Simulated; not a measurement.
# NaNb: from a guess to a relaxed structure

The task: take a trial cell of NaNb to zero force and stress.

Program: an electronic-structure code. Level of theory: DFT PBE, scalar-relativistic, plane waves, PAW. These are calculated values, not measurements.

1 further run of the same task is left out (it didn't finish).

## Step 1: The starting structure

It takes space group Fm-3m (No. 225, cubic). Conventional cell: a = 5.019 Å, b = 5.019 Å, c = 5.019 Å, α = 90.00°, β = 90.00°, γ = 90.00°. Na (site symmetry m-3m) is surrounded by 6 Nb at 2.51 Å. Around Nb (site symmetry m-3m) lie 6 Na at 2.51 Å.

As a file:

```
CELL_PARAMETERS angstrom
0.00000 2.50961 2.50961
2.50961 0.00000 2.50961
2.50961 2.50961 0.00000
ATOMIC_POSITIONS crystal
Na 0.00000 0.00000 0.00000
Nb 0.50000 0.50000 0.50000
```

A structure generator made this guess: species swapped into a database cell of YN (Fm-3m, No. 225), with Na on the Y sites and Nb on the N sites. Its size is a rough estimate.

## Step 2: A first look at the guess

The input, input.yaml:

```yaml
crystal:
  lattice:
    - [0.0, 2.50961036, 2.50961036]
    - [2.50961036, 0.0, 2.50961036]
    - [2.50961036, 2.50961036, 0.0]
  atoms:
    - { symbol: Na, position: [0.0, 0.0, 0.0] }
    - { symbol: Nb, position: [0.5, 0.5, 0.5] }
basis:
  ecutwfc: 420
kpoints:
  mp_grid: { grid: [6, 6, 6] }
hamiltonian:
  xc: pbe
scf:
  occupations: { method: gaussian, width: 0.1 }
  lower_state_search: "off"
output:
  forces: true
  stress: true
  eigenvalues: true
```

The run is started by

```
dft run input.yaml --threads 1 --pin off --max-ram 2560MiB --backend cpu --events-out ev --progress --plain --runs-dir out
```

Log (excerpt; [...] marks lines left out):

```text
Warning: RAYON_NUM_THREADS=1 ignored (pool sized by the plan → 1); use --threads N
[...]
Pseudopotentials: kind: paw
Pseudopotential: Na, paw, valence charge 9, recommended cutoff 420 eV (normal), Na.paw
Pseudopotential: Nb, paw, valence charge 13, recommended cutoff 420 eV (normal), Nb.paw
Functional definition: PBE
[...]
Crystal: 2 atoms, lattice volume = 31.612 Å³
Basis set: ecut = 420 eV, 609 PW (Γ), exchange–correlation on 48×48×48 points (8 copies of the dense FFT grid, shifted against one another)
Bands: 15, of which v1, the nominal top of the filled ones, is band 11 counted from 1 (10 counted from 0)
Symmetry: 48 space group operations
Space group: Fm-3m (ITA 225), of the structure as read, at distance tolerance 3.2e-5 Å
[...]
SCF converged after 6 iterations
Free energy (F): -6033.310110 eV
[...]
E sigma→0 (E₀):  -6033.306002 eV
Entropy (-TS):   -0.008216 eV (-4.108 meV/atom)
Fermi energy:    13.527541 eV
[...]
--- Forces (eV/Å), atoms counted from 1 ---
  atom   1  Na    -0.00000000     0.00000000     0.00000000
  atom   2  Nb     0.00000000    -0.00000000    -0.00000000
[...]
--- Stress (GPa, compression-positive) ---
       31.558117       0.000000       0.000000
        0.000000      31.558117       0.000000
       -0.000000       0.000000      31.558117
  P = ⅓ Tr σ = 31.5581 GPa (315.581 kbar)
--- Band table (eV; the first three rows and the last of 16) ---
  k-point 0: bands = ["-41.3412", "-38.4484", "-17.3487", "-17.3487", "-17.3487", "-10.4024", "-10.4024", "-10.4024", "8.2857", "13.1084", "13.1084", "13.1084", "14.1084", "14.1084", "22.8214"]
[...]
```

It took 0.56 s on 1 thread of Arm Neoverse V2, shared host; peak memory 0.26 GiB.

The probe gives pressure 31.6 GPa, largest force 0.00 eV/Å, gap on this mesh none (metal). A cheap, loose relaxation comes first.

(Continued in part 2 of 4.)
